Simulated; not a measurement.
# K on Pt (111), part 2 of 4

Aim: for Pt, find where and how strongly K adsorbs.

DFT PBE, scalar-relativistic, plane waves, PAW.

## (3) K put at a hollow (nearest Pt) site

Contents of input.yaml:

```yaml
crystal:
  lattice:
    - [5.6145890053, 0.0, 0.0]
    - [-2.8072945027, 4.8623767104, 0.0]
    - [0.0, 0.0, 25.8764390892]
  atoms:
    - { symbol: Pt, position: [0.3333333333, 0.1666666667, 0.3284841462] }
    - { symbol: Pt, position: [0.3333333333, 0.6666666667, 0.3284841462] }
    - { symbol: Pt, position: [0.8333333333, 0.1666666667, 0.3284841462] }
    - { symbol: Pt, position: [0.8333333333, 0.6666666667, 0.3284841462] }
    - { symbol: Pt, position: [0.6666666667, 0.3333333333, 0.4170645863] }
    - { symbol: Pt, position: [0.6666666667, 0.8333333333, 0.4170645863] }
    - { symbol: Pt, position: [0.1666666667, 0.3333333333, 0.4170645863] }
    - { symbol: Pt, position: [0.1666666667, 0.8333333333, 0.4170645863] }
    - { symbol: Pt, position: [0.0, 0.5, 0.5045507018] }
    - { symbol: Pt, position: [0.0, 0.0, 0.5045507018] }
    - { symbol: Pt, position: [0.5, 0.5, 0.5045507018] }
    - { symbol: Pt, position: [0.5, 0.0, 0.5045507018] }
    - { symbol: Pt, position: [0.3333333333, 0.6666666667, 0.5934219931] }
    - { symbol: Pt, position: [0.3333333333, 0.1666666667, 0.5934219931] }
    - { symbol: Pt, position: [0.8333333333, 0.6666666667, 0.5934219931] }
    - { symbol: Pt, position: [0.8333333333, 0.1666666667, 0.5934219931] }
    - { symbol: K, position: [0.0, 0.0, 0.7085846702] }
basis:
  ecutwfc: 420
kpoints:
  mp_grid: { grid: [6, 6, 1] }
hamiltonian:
  xc: pbe
scf:
  occupations: { method: gaussian, width: 0.1 }
output:
  forces: true
  eigenvalues: true
  write_density: true
  write_potential: true
  elf: true
  volumetric_format: npy
relax:
  adjacent_minimum: "off"
  f_tol: 0.03
  max_steps: 70
  constraints: [{ sites: [0, 1, 2, 3, 4, 5, 6, 7] }]
efield:
  axis: 3
  dipole_correction: true
```

Run with:

```
$ dft run input.yaml --threads 4 --pin off --max-ram 10240MiB --backend cpu --events-out ev --progress --plain --runs-dir out
```

Standard output:

```text
Warning: RAYON_NUM_THREADS=4 ignored (pool sized by the plan → 4); use --threads N
Engine: dft, x86_64-unknown-linux-gnu
Pseudopotentials: kind: paw
Pseudopotential: Pt, paw, valence charge 18, recommended cutoff 420 eV (normal), Pt.paw
Pseudopotential: K, paw, valence charge 9, recommended cutoff 420 eV (normal), K.paw
Functional definition: PBE
  parameter kappa = 0.804
  parameter beta = 0.06672455060314922
  exchange = pbe_x(kappa = kappa, mu = beta*pi^2/3)
  correlation = pbe_c(beta = beta)
Crystal: 17 atoms, lattice volume = 706.433 Å³
Basis set: ecut = 420 eV, 13779 PW (Γ), exchange–correlation on 80×80×360 points (8 copies of the dense FFT grid, shifted against one another)
Bands: 179, of which v1, the nominal top of the filled ones, is band 149 counted from 1 (148 counted from 0)
Symmetry: 6 space group operations
Space group: P3m1 (ITA 156), of the structure as read, at distance tolerance 8.9e-5 Å
k-points: 7 of 36 (time reversal used)
Non-local potential: Pt, projectors of the file, l = 0: 3, l = 1: 2, l = 2: 2, l = 3: 1
Non-local potential: K, projectors of the file, l = 0: 3, l = 1: 2, l = 2: 2
PAW form: soft (Blöchl's): semilocal exchange-correlation on the pseudo side does not see the compensation charge
PAW one-centre angular grid: Pt, 590 points (default); XC on 64 Gauss nodes
PAW one-centre angular grid: K, 110 points (default); XC on 64 Gauss nodes
Initial density: superposition of atomic densities (neutral atoms: chi_scale 0, normalization atom), corrected by the library's trained network
Initial wavefunctions: pseudopotential atomic-orbital guess
Functional: x = pbe(κ = 0.804, μ = 0.2195149727645171), c = pbe(β = 0.06672455060314922)
SCF iter   1: F=—  HF=-201902.690447 eV  |F-HF|=—  |Δ(HF+E_count)|=         —  Δρ=8.85e-3  dr2=6.07e0  ethr=1.77e-3  p=0.561 e·Å  D=1.44e-1 V/Å  ΔV_dip=-3.72 eV  dr2_dipole=6.34e-1  V_vac-E_F(+/−)=1.46/5.17 eV  ⟨swp⟩=7.3  Hψ=5175  notcnv=0  defer=42
efield: sawtooth ramp at fractional position 0.9685 (placed from the atoms, in the widest stretch of the axis that holds none; the zero of the levels goes with the place), width 0.1000; the density the first Hamiltonian is built on has a dipole p = 0.561 e·Å; the dipole correction subtracts the counter field D = 1.44e-1 V/Å, which shifts the + side's vacuum level by -3.72 eV against the − side's; the planar-averaged density in the ramp window peaks in size at 4.7e-5 e/Å³
preconditioner: auto → LDOS  [metal: Δε(μ)=0.019 eV  Ē_g=6.597 eV  σ=0.100 eV  W_gap=0.11  n_scr=162 (ndim 8)  ℏωp=18.1 eV  f_vac=0.565  D(μ)=25.61/eV (n_scr^D=200)  β→1.0]
SCF iter   2: F=—  HF=-201902.660742 eV  |F-HF|=—  |Δ(HF+E_count)|=   2.97e-2  Δρ=3.75e-3  dr2=7.71e-1  ethr=1.77e-3  p=0.488 e·Å  D=1.25e-1 V/Å  ΔV_dip=-3.24 eV  dr2_dipole=5.43e-1  V_vac-E_F(+/−)=2.47/5.71 eV  ⟨swp⟩=2.0  Hψ=1475  notcnv=0  defer=112
SCF iter   3: F=—  HF=-201902.633269 eV  |F-HF|=—  |Δ(HF+E_count)|=   2.75e-2  Δρ=2.12e-3  dr2=8.14e-1  ethr=2.60e-4  p=0.613 e·Å  D=1.57e-1 V/Å  ΔV_dip=-4.07 eV  dr2_dipole=2.75e-1  V_vac-E_F(+/−)=1.51/5.58 eV  ⟨swp⟩=2.7  Hψ=1773  notcnv=0  defer=117
SCF iter   4: F=—  HF=-201902.597598 eV  |F-HF|=—  |Δ(HF+E_count)|=   3.57e-2  Δρ=9.49e-4  dr2=4.82e-2  ethr=2.60e-4  p=0.544 e·Å  D=1.39e-1 V/Å  ΔV_dip=-3.61 eV  dr2_dipole=3.90e-2  V_vac-E_F(+/−)=2.02/5.63 eV  ⟨swp⟩=1.9  Hψ=1244  notcnv=0  defer=113
SCF iter   5: F=—  HF=-201902.595258 eV  |F-HF|=—  |Δ(HF+E_count)|=   2.34e-3  Δρ=6.22e-4  dr2=1.05e-2  ethr=1.62e-5  p=0.563 e·Å  D=1.44e-1 V/Å  ΔV_dip=-3.73 eV  dr2_dipole=1.70e-5  V_vac-E_F(+/−)=1.92/5.65 eV  ⟨swp⟩=2.0  Hψ=1356  notcnv=0  defer=112
SCF iter   6: F=—  HF=-201902.595297 eV  |F-HF|=—  |Δ(HF+E_count)|=   3.88e-5  Δρ=2.47e-4  dr2=4.84e-3  ethr=3.52e-6  p=0.569 e·Å  D=1.46e-1 V/Å  ΔV_dip=-3.77 eV  dr2_dipole=9.17e-4  V_vac-E_F(+/−)=1.87/5.64 eV  ⟨swp⟩=2.1  Hψ=1738  notcnv=0  defer=112
SCF iter   7: F=—  HF=-201902.595180 eV  |F-HF|=—  |Δ(HF+E_count)|=   1.17e-4  Δρ=8.29e-5  dr2=2.32e-4  ethr=1.63e-6  p=0.570 e·Å  D=1.46e-1 V/Å  ΔV_dip=-3.78 eV  dr2_dipole=1.40e-4  V_vac-E_F(+/−)=1.87/5.65 eV  ⟨swp⟩=1.6  Hψ=1126  notcnv=0  defer=112
SCF iter   8: F=—  HF=-201902.595205 eV  |F-HF|=—  |Δ(HF+E_count)|=   2.53e-5  Δρ=3.38e-5  dr2=2.47e-5  ethr=7.81e-8  p=0.572 e·Å  D=1.46e-1 V/Å  ΔV_dip=-3.79 eV  dr2_dipole=1.87e-6  V_vac-E_F(+/−)=1.86/5.65 eV  ⟨swp⟩=2.4  Hψ=1714  notcnv=0  defer=112
SCF iter   9: F=-201902.595217 eV  HF=-201902.595216 eV  |F-HF|=9.12e-7  |Δ(HF+E_count)|=   1.14e-5  Δρ=9.90e-6  dr2=8.43e-6  ethr=7.58e-9  p=0.573 e·Å  D=1.47e-1 V/Å  ΔV_dip=-3.80 eV  dr2_dipole=2.58e-7  V_vac-E_F(+/−)=1.85/5.65 eV  ⟨swp⟩=21.6  Hψ=12205  notcnv=0
WARN: efield: at this solve's end the planar-averaged density reaches 4.52e-5 e/Å³ inside the ramp window [0.9299, 0.1072] (bound 1e-5 e/Å³); the window's nearer edge stands 5.73 Å from this solve's nearest atom along the axis. Its work functions, free energy, forces, stress, dipole, levels and responses can be off, and this figure does not tell by how much. A short vacuum, a low `basis.ecutwfc` or `basis.ecutrho_ratio` and negative occupations (`scf.occupations.method`) can put density there. See the manual's quickstart, § The vacuum guard
SCF 1 converged in 9 iterations: F = -201902.595217 eV  dr2 = 8.43e-6
relax step   1: F+E_penalty+E_count = -201902.59521731 eV  Δ(F+E_penalty+E_count) = +0.000e0 eV  max|allowed force component| = 5.771e-1 eV/Å  Δτ_max = 0.0000 Å  (9 SCF iters, dr2 threshold 2.25e-5 eV, accepted)
[... 15 lines left out ...]
relax step   2: F+E_penalty+E_count = -201902.65478784 eV  Δ(F+E_penalty+E_count) = -5.957e-2 eV  max|allowed force component| = 4.464e-1 eV/Å  Δτ_max = 0.0984 Å  (8 SCF iters, dr2 threshold 2.08e-5 eV, accepted)
[... 13 lines left out ...]
relax step   3: F+E_penalty+E_count = -201902.70190833 eV  Δ(F+E_penalty+E_count) = -4.712e-2 eV  max|allowed force component| = 4.985e-2 eV/Å  Δτ_max = 0.1955 Å  (8 SCF iters, dr2 threshold 1.25e-5 eV, accepted)
[... 13 lines left out ...]
relax step   4: F+E_penalty+E_count = -201902.70284171 eV  Δ(F+E_penalty+E_count) = -9.334e-4 eV  max|allowed force component| = 1.810e-2 eV/Å  Δτ_max = 0.0118 Å  (9 SCF iters, accepted)
WARN: The output density's exchange-correlation potential varies sharply where the density is thin. Do not read a vacuum level from v_tot or v_xc, or from such a field of the output density. On a cell that repeats whose density bears no net charge and no dipole along the vacuum's axis use v_es (v_loc + v_h of the components); under efield.dipole_correction with no amplitude use v_es + v_field, which holds any external_charges[].barrier, or the levels of the report's work_function block, which leave it out; under a non-zero efield.amplitude the vacuum is tilted and has no level; on a cell that repeats and bears such a dipole with no correction it is tilted too, and efield.dipole_correction with no amplitude gives each side of its ramp a level where efield: is served; in a cell that repeats whose density bears a net charge (total_charge, or a fill off its count) it is curved and has none; of a slab under crystal.periodic whose density bears no net charge use v_es, which has a level on each side, short of where the two are joined; of another it falls or rises all the way out and has none; of a slab beside external_charges read slab_vacuum_level instead, which it has where they leave it neutral. The grid or the basis barely resolves most such structure, and the values can differ between equally converged runs; as a rule a tighter scf.convergence.dr2_threshold does not remove it. Where the density itself ripples (under the LDA too) a higher basis.ecutwfc lessens it. The files hold the spikes' plane waves up to the density's cutoff. Files: v_tot_of_output_density and the like, and their columns of v_z.tsv (output.write_potential); v_xc_of_output_density and the like, and their columns of v_comp_z.tsv (output.write_potential_components). Measured: with its Gaussian average of σ = 0.25 Å subtracted twice, the exchange-correlation potential is over 0.1 eV at 288 of the grid points where the equally averaged density (valence and model cores) is under 1e-3 e/Å³, and 0.298 eV at the most among them, at an averaged density of 5.8e-8 e/Å³. See output.write_potential in the manual, Limitations
SCF converged after 9 iterations
Free energy (F): -201902.702842 eV
Harris-Foulkes:  -201902.702842 eV  (|F-HF|=6.71e-8)
Internal energy: -201902.559744 eV  (E = F + TS)
E sigma→0 (E₀):  -201902.631293 eV
Entropy (-TS):   -0.143097 eV (-8.417 meV/atom)
Fermi energy:    6.065421 eV
Dipole field:    D = 0.164912 V/Å  (p = 0.643814 e·Å, saw-weighted, corrected)
Work function:   Φ+ = 1.3654 eV   Φ− = 5.6333 eV
Levels:          The Fermi level and band energies are counted from a zero that moves with the ramp; work functions are not
Vacuum region:   at the solve's end the planar-averaged density reaches 1.90e-5 e/Å³ inside the ramp window [0.9299, 0.1072] (bound 1e-5 e/Å³)
--- Per-component energies (eV) ---
  E_band       = -7015.885564
  E_kinetic    = 10432.270657
  E_local      = -530762.142715  (includes V_loc(G=0)·N_el)
  E_nonlocal   = 3213.349673
  E_hartree    = 259836.498561
  E_xc         = -4310.416276
  E_vxc        = -4991.900996  (∫ρ·V_xc dr)
  E_paw        = -152045.261476  (= ΣΔE_a)
  E_vpaw       = -4644.178588  (= ΣTr[D̂ρ^β])
  E_aug_tail   = 0.003249  (compensation charges beyond the density's cutoff)
  E_efield     = 0.053086  (sawtooth field / dipole correction)
  E_vefield    = 63.632716  (∫n·V_field dr)
  E_ewald      = 211733.085497
  E_smearing   = -0.143097  (= −TS)
  E_closure    = -0.000000  (closes the sum)
  Σ components = -201902.702842   (vs F -201902.702842, Δ=0.00e0)
--- Forces (eV/Å), atoms counted from 1 ---
  atom   1  Pt    -0.00517530    -0.00298796    -0.05341303
  atom   2  Pt    -0.00000000     0.00000000    -0.06508133
  atom   3  Pt     0.00517530    -0.00298796    -0.05341303
  atom   4  Pt    -0.00000000     0.00597593    -0.05341303
  atom   5  Pt    -0.00000000     0.00000000     0.06094356
  atom   6  Pt     0.00163719     0.00094523     0.04296256
  atom   7  Pt     0.00000000    -0.00189046     0.04296256
  atom   8  Pt    -0.00163719     0.00094523     0.04296256
  atom   9  Pt     0.00879335     0.00507685     0.00835457
  atom  10  Pt    -0.00000000    -0.00000000     0.01809588
  atom  11  Pt    -0.00879335     0.00507685     0.00835457
  atom  12  Pt     0.00000000    -0.01015369     0.00835457
  atom  13  Pt    -0.00000000    -0.00000000    -0.00619304
  atom  14  Pt    -0.00509932    -0.00294410     0.00000147
  atom  15  Pt    -0.00000000     0.00588819     0.00000147
  atom  16  Pt     0.00509932    -0.00294410     0.00000147
  atom  17  K      0.00000000     0.00000000    -0.00155209
  max |Σ_I F_I| component: 7.03e-5 eV/Å
--- Band table (eV; the first three rows and the last of 7) ---
  k-point 0: bands = ["-92.3073", "-92.2895", "-92.2895", "-92.2823", "-92.2744", "-92.2591", "-92.2491", "-92.2491", "-91.8844", "-91.8697", "-91.8697", "-91.8305", "-91.8121", "-91.8121", "-91.8119", "-91.7859", "-46.7053", "-46.7004", "-46.7004", "-46.6760", "-46.6760", "-46.6655", "-46.6474", "-46.5189", "-46.5189", "-46.5175", "-46.4632", "-46.4602", "-46.4571", "-46.4571", "-46.4518", "-46.4518", "-46.4323", "-46.4011", "-46.4011", "-46.3993", "-46.3701", "-46.3701", "-46.3389", "-46.3276", "-46.3276", "-46.3104", "-46.3104", "-46.2829", "-46.2829", "-46.2818", "-46.1165", "-46.0981", "-46.0981", "-46.0626", "-46.0619", "-46.0619", "-46.0106", "-46.0106", "-45.9850", "-45.9850", "-45.8925", "-45.8693", "-45.8693", "-45.8396", "-45.8110", "-45.8106", "-45.8106", "-45.7663", "-25.3300", "-8.8699", "-8.8331", "-8.8331", "-3.2197", "-1.9131", "-0.8101", "-0.7114", "-0.4752", "-0.4752", "-0.4537", "-0.3190", "-0.2948", "-0.2948", "0.1306", "0.1306", "0.1520", "0.3797", "0.4092", "0.4092", "0.4812", "0.4840", "0.4840", "1.2629", "1.2750", "1.2750", "2.2225", "2.2313", "2.2313", "2.3845", "2.3845", "2.3895", "2.4405", "2.5472", "2.5836", "2.5836", "2.6884", "2.6884", "2.8199", "2.8438", "2.8438", "3.0879", "3.0879", "3.1865", "3.1865", "3.2865", "3.4320", "3.4320", "3.4619", "3.9171", "3.9287", "3.9287", "3.9889", "3.9889", "4.0220", "4.5561", "4.5561", "4.8815", "4.8815", "5.0120", "5.1083", "5.1083", "5.1147", "5.2600", "5.2600", "5.2706", "5.5530", "5.5530", "5.7753", "5.7753", "5.8127", "5.9225", "5.9225", "5.9391", "6.0303", "6.0303", "6.1511", "6.1511", "6.1522", "6.1765", "6.3229", "6.3229", "6.3273", "6.5491", "6.5701", "6.5701", "6.6132", "6.6166", "6.6166", "6.6445", "6.9287", "6.9470", "6.9470", "7.8569", "8.3132", "8.3132", "8.3285", "8.7067", "8.7067", "8.7485", "9.0086", "9.0086", "9.0236", "9.4114", "10.5368", "10.5368", "10.6545", "11.1806", "11.1806", "11.3556", "11.6107", "11.6728", "11.6728", "11.9009", "11.9102"]
[... 3 lines left out ...]
--- Relaxed structure (4 steps of the walk, 4 accepted, 0 SCFs on fresh bases) ---
  F+E_penalty+E_count = -201902.70284171 eV   max|allowed force component| = 1.810e-2 eV/Å
  atoms:
    - { symbol: Pt, position: [0.33333333333333337, 0.16666666666666663, 0.3284841462] }
    - { symbol: Pt, position: [0.33333333333333337, 0.6666666666666667, 0.3284841462] }
    - { symbol: Pt, position: [0.8333333333333334, 0.16666666666666663, 0.3284841462] }
    - { symbol: Pt, position: [0.8333333333333333, 0.6666666666666667, 0.3284841462] }
    - { symbol: Pt, position: [0.6666666666666666, 0.33333333333333326, 0.4170645863] }
    - { symbol: Pt, position: [0.6666666666666667, 0.8333333333333333, 0.4170645863] }
    - { symbol: Pt, position: [0.1666666666666667, 0.33333333333333326, 0.4170645863] }
    - { symbol: Pt, position: [0.16666666666666669, 0.8333333333333334, 0.4170645863] }
    - { symbol: Pt, position: [0.0013598046294830413, 0.5006799023147415, 0.5049026773435659] }
    - { symbol: Pt, position: [6.320092603897577e-17, -5.372497403990178e-17, 0.5049646174869344] }
    - { symbol: Pt, position: [0.4993200976852584, 0.5006799023147416, 0.5049026773435659] }
    - { symbol: Pt, position: [0.4993200976852584, -0.0013598046294830783, 0.5049026773435659] }
    - { symbol: Pt, position: [0.33333333333333337, 0.6666666666666667, 0.5963831923557661] }
    - { symbol: Pt, position: [0.336700410942126, 0.16835020547106297, 0.5938919797043112] }
    - { symbol: Pt, position: [0.831649794528937, 0.663299589057874, 0.5938919797043112] }
    - { symbol: Pt, position: [0.8316497945289372, 0.16835020547106297, 0.5938919797043112] }
    - { symbol: K, position: [6.127386713109478e-17, -5.179791513202082e-17, 0.697700120107368] }
```

It took 1.9 min on 4 threads of Intel Xeon Platinum 8259CL at 2.50GHz (Skylake/Cascade Lake), shared host; peak memory 2.8 GiB.

Step by step:

```
step  E - E(step 1) (eV/cell)  largest force component (eV/Å)
   1                   0.0000                          0.5771
   2                  -0.0596                          0.4464
   3                  -0.1067                          0.0499
   4                  -0.1076                          0.0181
```

Step 1 is the start.

This gives work function 1.37 eV (top face), 5.63 eV (bottom face); dipole along +c 0.644 e·Å per cell.

Density in a lattice plane of the grid's cell (edges 5.61 and 25.88 Å, at 0.999 of the third edge), which holds Pt and K.

Ten even steps from ' ' (0.00 e/Å³) to '@' (11.60 e/Å³):
```
            
            
            
            
            
--          
            
            
            
@@  ..@@    
            
            
            
            
            
            
            
            
            
            
```
Columns run along the first of these edges and rows up along the second, over one cell in 6 and 20 even steps from the bottom left corner. Atoms in the plane (fractional): Pt at (0.00, 0.50), Pt at (0.50, 0.50), K at (0.00, 0.70).

ELF in the same plane.

Values, 12 rows by 6 columns:
```
0.01 0.01 0.01 0.01 0.01 0.01
0.09 0.08 0.06 0.05 0.06 0.08
0.37 0.09 0.01 0.04 0.01 0.09
0.79 0.15 0.12 0.12 0.12 0.16
0.25 0.31 0.32 0.25 0.32 0.31
0.67 0.35 0.36 0.67 0.36 0.36
0.23 0.36 0.36 0.24 0.36 0.36
0.26 0.34 0.33 0.26 0.33 0.34
0.05 0.06 0.06 0.05 0.06 0.06
0.00 0.00 0.00 0.00 0.00 0.00
0.00 0.00 0.00 0.00 0.00 0.00
0.00 0.00 0.00 0.00 0.00 0.00
```
Columns run along the first of these edges and rows up along the second, over one cell in 6 and 12 even steps from the bottom left corner. Atoms in the plane (fractional): Pt at (0.00, 0.50), Pt at (0.50, 0.50), K at (0.00, 0.70).

Both are smooth fields of the valence electrons: close to the nuclei they are not physical.

[end of part 2 of 4]
